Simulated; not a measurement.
# MoS2: a line through a two-coordinate scan

One line of a two-coordinate grid on MoS₂ (P6_3/mmc, No. 194; 6 atoms in the cell): equal normal strain along x, y and z is varied, at amplitude of mode 4 (36 cm⁻¹) = −0.233 Å.

Method: DFT PBE+D3(BJ), scalar-relativistic, plane waves, PAW.

### Step 1. Starting point

Symmetry: P6_3/mmc, No. 194, hexagonal system. Conventional cell: a = 3.149 Å, b = 3.149 Å, c = 12.092 Å, α = 90.00°, β = 90.00°, γ = 120.00°. Mo (site symmetry -6m2) is surrounded by 6 S at 2.40 Å. Around S (site symmetry 3m) lie 3 Mo at 2.40 Å.

Coordinates:

```cif
data_structure
_symmetry_space_group_name_H-M 'P 1'
_symmetry_Int_Tables_number 1
_cell_length_a 3.1494
_cell_length_b 3.1494
_cell_length_c 12.0918
_cell_angle_alpha 90.000
_cell_angle_beta 90.000
_cell_angle_gamma 120.000
_cell_volume 103.86
loop_
_atom_site_label
_atom_site_type_symbol
_atom_site_fract_x
_atom_site_fract_y
_atom_site_fract_z
_atom_site_occupancy
Mo1 Mo 0.33333 0.66667 0.25000 1
Mo2 Mo 0.66667 0.33333 0.75000 1
S1 S 0.33333 0.66667 0.62050 1
S2 S 0.66667 0.33333 0.12050 1
S3 S 0.33333 0.66667 0.87950 1
S4 S 0.66667 0.33333 0.37950 1
```

This cell was relaxed beforehand with the same method: volume 17.31 Å³/atom, gap on the mesh 0.79 eV.

### Step 2. Plan of the line

The energy is mapped over a normal mode and a strain (zone-centre modes of the cell shown) (x along [1 0 0], y along [1 2 0], z along [0 0 1] of the conventional cell).

The axes are (1) amplitude of mode 4 (36 cm⁻¹), largest displacement in the unstrained cell: 7 values from −0.700 Å; (2) equal normal strain along x, y and z: 7 values from −2.50 %.

Nothing else is relaxed (the pattern is fixed in fractional coordinates). Energies count from the relaxed high-symmetry cell. Points are written as (first, second).

The modes come from a phonon run on the reference cell, made beforehand.

Displacement patterns for an amplitude of 1 (Å):

| atom | x1 | y1 | z1 |
| --- | --- | --- | --- |
| Mo1 | 1.000 | 0.000 | 0.000 |
| Mo2 | -1.000 | 0.000 | 0.000 |
| S3 | -0.993 | 0.000 | 0.000 |
| S4 | 0.993 | 0.000 | 0.000 |
| S5 | -0.993 | 0.000 | 0.000 |
| S6 | 0.993 | 0.000 | 0.000 |

### Step 3. Grid point (−0.233 Å, −2.50 %)

File input.yaml:

```yaml
crystal:
  lattice:
    - [3.0706239931, 0.0, 0.0]
    - [-1.5353119966, 2.6592383835, 0.0]
    - [0.0, 0.0, 11.7894728657]
  atoms:
    - { symbol: Mo, position: [0.259254742, 0.6666666667, 0.25] }
    - { symbol: Mo, position: [0.740745258, 0.3333333333, 0.75] }
    - { symbol: S, position: [0.4069057449, 0.6666666667, 0.6204968003] }
    - { symbol: S, position: [0.5930942551, 0.3333333333, 0.1204968003] }
    - { symbol: S, position: [0.4069057449, 0.6666666667, 0.8795031997] }
    - { symbol: S, position: [0.5930942551, 0.3333333333, 0.3795031997] }
basis:
  ecutwfc: 420
kpoints:
  mp_grid: { grid: [12, 12, 4] }
hamiltonian:
  xc: pbe
  pseudopotentials: { kind: paw, paw: { folder: soft_1 } }
  dispersion: d3bj
scf:
  occupations: { method: gaussian, width: 0.05 }
output:
  forces: true
  stress: true
  eigenvalues: true
```

Launch:

```sh
$ dft run input.yaml --threads 2 --pin off --max-ram 4096MiB --backend cpu --events-out ev --progress --plain --runs-dir out
```

Log, shortened:

```text
Warning: RAYON_NUM_THREADS=2 ignored (pool sized by the plan → 2); use --threads N
[...]
Pseudopotentials: kind: paw
Pseudopotential: Mo, paw, valence charge 14, recommended cutoff 420 eV (normal), <dir>
Pseudopotential: S, paw, valence charge 6, recommended cutoff 420 eV (normal), <dir>
Functional definition: PBE
[...]
Crystal: 6 atoms, lattice volume = 96.267 Å³
Basis set: ecut = 420 eV, 1863 PW (Γ), exchange–correlation on 48×48×160 points (8 copies of the dense FFT grid, shifted against one another)
Bands: 32, of which v1, the nominal top of the filled ones, is band 26 counted from 1 (25 counted from 0)
Symmetry: 4 space group operations
Space group: P21/m (ITA 11), of the structure as read, at distance tolerance 4.6e-5 Å
k-points: 222 of 576
[...]
SCF iter   1: F=—  HF=-13529.357094 eV  |F-HF|=—  |Δ(HF+E_count)|=         —  Δρ=6.19e-2  dr2=4.79e0  ethr=3.10e-3  ⟨swp⟩=9.2  Hψ=39442  notcnv=0
[...]
SCF iter   8: F=-13527.808138 eV  HF=-13527.808138 eV  |F-HF|=1.18e-8  |Δ(HF+E_count)|=   4.75e-7  Δρ=3.09e-6  dr2=8.72e-9  ethr=1.92e-10  ⟨swp⟩=13.1  Hψ=36293  notcnv=0
[...]
SCF converged after 8 iterations
Free energy (F): -13527.808138 eV
[...]
E sigma→0 (E₀):  -13527.808138 eV
Fermi energy:    13.243779 eV
[...]
--- Forces (eV/Å), atoms counted from 1 ---
  atom   1  Mo     0.12589288    -0.01708519     0.00000000
  atom   2  Mo    -0.12589288     0.01708519    -0.00000000
  atom   3  S     -0.04231424     0.03605335    -1.30360410
  atom   4  S      0.04231424    -0.03605335    -1.30360410
  atom   5  S     -0.04231424     0.03605335     1.30360410
  atom   6  S      0.04231424    -0.03605335     1.30360410
[...]
--- Stress (GPa, compression-positive) ---
       13.418984      -0.155714      -0.000000
       -0.155714      13.648278       0.000000
       -0.000000       0.000000      15.645652
  P = ⅓ Tr σ = 14.2376 GPa (142.376 kbar)
--- Band table (eV; the first three rows and the last of 222) ---
[...]
```

Run time: 38 s. Hardware: 2 threads of Arm Neoverse N1, shared host; peak memory 0.7 GiB.

That is 0.359 eV from the zero.

### Step 4. Changing settings: mp_grid.grid [4, 4, 1], ecutwfc left out

Changes to input.yaml since step 3:

```diff
@@ -12,6 +12,4 @@
     - { symbol: S, position: [0.5930942551, 0.3333333333, 0.3795031997] }
-basis:
-  ecutwfc: 420
 kpoints:
-  mp_grid: { grid: [12, 12, 4] }
+  mp_grid: { grid: [4, 4, 1] }
 hamiltonian:
@@ -24,3 +22,3 @@
   forces: true
+  eigenvalues: true
   stress: true
-  eigenvalues: true
```

Launch:

```sh
$ dft run input.yaml --threads 2 --pin off --max-ram 4096MiB --backend cpu --events-out ev --progress --plain --runs-dir out
```

Log, shortened:

```text
Warning: RAYON_NUM_THREADS=2 ignored (pool sized by the plan → 2); use --threads N
[...]
Pseudopotentials: kind: paw
Pseudopotential: Mo, paw, valence charge 14, recommended cutoff 420 eV (normal), <dir>
Pseudopotential: S, paw, valence charge 6, recommended cutoff 420 eV (normal), <dir>
Functional definition: PBE
[...]
Crystal: 6 atoms, lattice volume = 96.267 Å³
Basis set: ecut = 420 eV, 1863 PW (Γ), exchange–correlation on 48×48×160 points (8 copies of the dense FFT grid, shifted against one another)
Bands: 32, of which v1, the nominal top of the filled ones, is band 26 counted from 1 (25 counted from 0)
Symmetry: 4 space group operations
Space group: P21/m (ITA 11), of the structure as read, at distance tolerance 4.6e-5 Å
k-points: 10 of 16
[...]
SCF iter   1: F=—  HF=-13529.450808 eV  |F-HF|=—  |Δ(HF+E_count)|=         —  Δρ=6.15e-2  dr2=4.79e0  ethr=3.10e-3  ⟨swp⟩=9.6  Hψ=1813  notcnv=0
[...]
SCF iter   8: F=-13527.896745 eV  HF=-13527.896745 eV  |F-HF|=8.97e-9  |Δ(HF+E_count)|=   5.17e-7  Δρ=3.74e-6  dr2=1.33e-8  ethr=1.92e-10  ⟨swp⟩=8.3  Hψ=1483  notcnv=0
[...]
SCF converged after 8 iterations
Free energy (F): -13527.896745 eV
[...]
E sigma→0 (E₀):  -13527.896745 eV
Fermi energy:    13.438955 eV
[...]
--- Forces (eV/Å), atoms counted from 1 ---
  atom   1  Mo     0.11297013    -0.01268155    -0.00000000
  atom   2  Mo    -0.11297013     0.01268155     0.00000000
  atom   3  S     -0.04496311     0.03844378    -1.21835543
  atom   4  S      0.04496311    -0.03844378    -1.21835543
  atom   5  S     -0.04496311     0.03844378     1.21835543
  atom   6  S      0.04496311    -0.03844378     1.21835543
[...]
--- Stress (GPa, compression-positive) ---
       12.813839      -0.232608       0.000000
       -0.232608      12.983138       0.000000
        0.000000       0.000000      15.940316
  P = ⅓ Tr σ = 13.9124 GPa (139.124 kbar)
--- Band table (eV; the first three rows and the last of 10) ---
[...]
```

Wall time 2.2 s (2 threads of Arm Neoverse N1, shared host); peak memory 0.33 GiB.

| run | ending | energy change | pressure (GPa) | gap (eV) | force (eV/Å) | cycles | time |
| --- | --- | --- | --- | --- | --- | --- | --- |
| step 3 | converged | 0 | 14.2 | 0.67 | 1.30 | 8 | 38 s |
| variant | converged | -14.8 meV/atom | 13.9 | 1.04 | 1.22 | 8 | 2.2 s |

Changing the k-point mesh moves the energy by -14.8 meV/atom, and the pressure goes from 14.2 to 13.9 GPa, the gap on the mesh goes from 0.67 to 1.04 eV and the largest force goes from 1.30 to 1.22 eV/Å. The energy is not variational in the mesh, so the sign tells nothing. A gap read on a mesh depends on which points the mesh holds, and a coarse mesh shifts the density too. Cost: 2.2 s against 38 s. These settings are too coarse to quote as the system's properties.

### Step 5. Point (−0.233 Å, −1.67 %)

Changes to input.yaml since step 3:

```diff
@@ -2,5 +2,5 @@
   lattice:
-    - [3.0706239931, 0.0, 0.0]
-    - [-1.5353119966, 2.6592383835, 0.0]
-    - [0.0, 0.0, 11.7894728657]
+    - [3.0967636641, 0.0, 0.0]
+    - [-1.5483818321, 2.6818760026, 0.0]
+    - [0.0, 0.0, 11.8898345321]
   atoms:
@@ -26 +26,5 @@
   eigenvalues: true
+  write_density: true
+  write_potential: true
+  elf: true
+  volumetric_format: npy
```

Launch:

```sh
$ dft run input.yaml --threads 2 --pin off --max-ram 4096MiB --backend cpu --events-out ev --progress --plain --runs-dir out
```

Log, shortened:

```text
[...]
SCF converged after 8 iterations
Free energy (F): -13527.987386 eV
[...]
E sigma→0 (E₀):  -13527.987386 eV
Fermi energy:    12.775178 eV
[...]
--- Forces (eV/Å), atoms counted from 1 ---
  atom   1  Mo     0.11527952    -0.01572264     0.00000000
  atom   2  Mo    -0.11527952     0.01572264    -0.00000000
  atom   3  S     -0.03798276     0.03318212    -0.81927956
  atom   4  S      0.03798276    -0.03318212    -0.81927956
  atom   5  S     -0.03798276     0.03318212     0.81927956
  atom   6  S      0.03798276    -0.03318212     0.81927956
[...]
--- Stress (GPa, compression-positive) ---
        8.443260      -0.148913      -0.000000
       -0.148913       8.646784      -0.000000
       -0.000000      -0.000000      10.024531
  P = ⅓ Tr σ = 9.0382 GPa (90.382 kbar)
--- Band table (eV; the first three rows and the last of 222) ---
[...]
```

It took 48 s on 2 threads of Arm Neoverse N1, shared host; peak memory 0.69 GiB.

Density in a lattice plane of the grid's cell (edges 3.10 and 11.89 Å, at 0.333 of the third edge), which holds Mo and S.

Values in e/Å³, 12 rows by 6 columns:
```
0.22 0.41 0.40 0.20 0.10 0.10
0.43 0.50 0.50 0.44 0.60 0.57
1.63 0.30 0.33 2.15 6.77 6.58
0.43 0.50 0.50 0.44 0.60 0.57
0.22 0.41 0.40 0.20 0.10 0.10
0.04 0.05 0.08 0.11 0.11 0.06
0.16 0.15 0.60 1.17 1.17 0.70
0.31 0.29 0.70 1.14 1.13 0.78
0.87 0.99 0.41 0.27 0.27 0.36
0.31 0.29 0.70 1.14 1.13 0.78
0.16 0.15 0.60 1.17 1.17 0.70
0.04 0.05 0.08 0.11 0.11 0.06
```
Columns run along the first of these edges and rows up along the second, over one cell in 6 and 12 even steps from the bottom left corner. Atoms in the plane (fractional): Mo at (0.74, 0.75), S at (0.59, 0.12), S at (0.59, 0.38).

ELF in the same plane.

Values, 12 rows by 6 columns:
```
0.50 0.76 0.74 0.42 0.10 0.11
0.35 0.68 0.66 0.32 0.26 0.24
0.53 0.23 0.22 0.60 0.51 0.58
0.35 0.68 0.66 0.32 0.26 0.24
0.50 0.76 0.74 0.42 0.10 0.11
0.03 0.05 0.08 0.23 0.34 0.11
0.31 0.25 0.83 0.76 0.74 0.85
0.26 0.24 0.76 0.67 0.63 0.79
0.37 0.40 0.19 0.18 0.18 0.17
0.26 0.24 0.76 0.67 0.63 0.79
0.31 0.25 0.83 0.76 0.74 0.85
0.03 0.05 0.08 0.23 0.34 0.11
```
Columns run along the first of these edges and rows up along the second, over one cell in 6 and 12 even steps from the bottom left corner. Atoms in the plane (fractional): Mo at (0.74, 0.75), S at (0.59, 0.12), S at (0.59, 0.38).

Both are smooth fields of the valence electrons: close to the nuclei they are not physical.

Maxima of ELF outside the ion cores: 0.94 beside S, off the lines to its neighbours, 0.9 Å from S; 0.86 on the S–Mo line, 0.8 Å from S; 0.46 between the atoms, 1.8 Å from Mo.

Energy on the map's scale: 0.180 eV.

### Step 6. Grid point (−0.233 Å, −0.83 %)

Changes to input.yaml since step 5:

```diff
@@ -2,5 +2,5 @@
   lattice:
-    - [3.0967636641, 0.0, 0.0]
-    - [-1.5483818321, 2.6818760026, 0.0]
-    - [0.0, 0.0, 11.8898345321]
+    - [3.1232182708, 0.0, 0.0]
+    - [-1.5616091354, 2.704786364, 0.0]
+    - [0.0, 0.0, 11.9914053753]
   atoms:
@@ -26,5 +26 @@
   eigenvalues: true
-  write_density: true
-  write_potential: true
-  elf: true
-  volumetric_format: npy
```

Launch:

```sh
$ dft run input.yaml --threads 2 --pin off --max-ram 4096MiB --backend cpu --events-out ev --progress --plain --runs-dir out
```

Log, shortened:

```text
Warning: RAYON_NUM_THREADS=2 ignored (pool sized by the plan → 2); use --threads N
[...]
Pseudopotentials: kind: paw
Pseudopotential: Mo, paw, valence charge 14, recommended cutoff 420 eV (normal), <dir>
Pseudopotential: S, paw, valence charge 6, recommended cutoff 420 eV (normal), <dir>
Functional definition: PBE
[...]
Crystal: 6 atoms, lattice volume = 101.299 Å³
Basis set: ecut = 420 eV, 1973 PW (Γ), exchange–correlation on 48×48×162 points (8 copies of the dense FFT grid, shifted against one another)
Bands: 32, of which v1, the nominal top of the filled ones, is band 26 counted from 1 (25 counted from 0)
Symmetry: 4 space group operations
Space group: P21/m (ITA 11), of the structure as read, at distance tolerance 4.7e-5 Å
k-points: 222 of 576
[...]
SCF iter   1: F=—  HF=-13529.616221 eV  |F-HF|=—  |Δ(HF+E_count)|=         —  Δρ=6.14e-2  dr2=4.84e0  ethr=3.10e-3  ⟨swp⟩=8.9  Hψ=38150  notcnv=0
[...]
SCF iter   8: F=-13528.093128 eV  HF=-13528.093128 eV  |F-HF|=1.92e-8  |Δ(HF+E_count)|=   1.26e-6  Δρ=3.53e-6  dr2=1.05e-8  ethr=1.92e-10  ⟨swp⟩=13.2  Hψ=37863  notcnv=0
[...]
SCF converged after 8 iterations
Free energy (F): -13528.093128 eV
[...]
E sigma→0 (E₀):  -13528.093128 eV
Fermi energy:    12.314560 eV
[...]
--- Forces (eV/Å), atoms counted from 1 ---
  atom   1  Mo     0.10544308    -0.01443724    -0.00000000
  atom   2  Mo    -0.10544308     0.01443724     0.00000000
  atom   3  S     -0.03392590     0.03045348    -0.36627162
  atom   4  S      0.03392590    -0.03045348    -0.36627162
  atom   5  S     -0.03392590     0.03045348     0.36627162
  atom   6  S      0.03392590    -0.03045348     0.36627162
[...]
--- Stress (GPa, compression-positive) ---
        3.952939      -0.141432      -0.000000
       -0.141432       4.133095       0.000000
       -0.000000       0.000000       4.937353
  P = ⅓ Tr σ = 4.3411 GPa (43.411 kbar)
--- Band table (eV; the first three rows and the last of 222) ---
[...]
```

Wall time 39 s (2 threads of Arm Neoverse N1, shared host); peak memory 0.71 GiB.

That is 0.074 eV from the zero.

### Step 7. The run at (−0.233 Å, 0.00 %)

Changes to input.yaml since step 6:

```diff
@@ -2,5 +2,5 @@
   lattice:
-    - [3.1232182708, 0.0, 0.0]
-    - [-1.5616091354, 2.704786364, 0.0]
-    - [0.0, 0.0, 11.9914053753]
+    - [3.1493579417, 0.0, 0.0]
+    - [-1.5746789709, 2.7274239831, 0.0]
+    - [0.0, 0.0, 12.0917670417]
   atoms:
```

Launch:

```sh
$ dft run input.yaml --threads 2 --pin off --max-ram 4096MiB --backend cpu --events-out ev --progress --plain --runs-dir out
```

Log, shortened:

```text
[...]
SCF converged after 8 iterations
Free energy (F): -13528.128806 eV
[...]
E sigma→0 (E₀):  -13528.128806 eV
Fermi energy:    11.872236 eV
[...]
--- Forces (eV/Å), atoms counted from 1 ---
  atom   1  Mo     0.09654434    -0.01325592     0.00000000
  atom   2  Mo    -0.09654434     0.01325592    -0.00000000
  atom   3  S     -0.03022874     0.02792499     0.04695188
  atom   4  S      0.03022874    -0.02792499     0.04695188
  atom   5  S     -0.03022874     0.02792499    -0.04695188
  atom   6  S      0.03022874    -0.02792499    -0.04695188
[...]
--- Stress (GPa, compression-positive) ---
        0.005965      -0.133680       0.000000
       -0.133680       0.165449      -0.000000
        0.000000      -0.000000       0.451947
  P = ⅓ Tr σ = 0.2078 GPa (2.078 kbar)
--- Band table (eV; the first three rows and the last of 222) ---
[...]
```

Run time: 42 s. Hardware: 2 threads of Arm Neoverse N1, shared host; peak memory 0.72 GiB.

Energy on the map's scale: 0.039 eV.

[end of part 1 of 2]
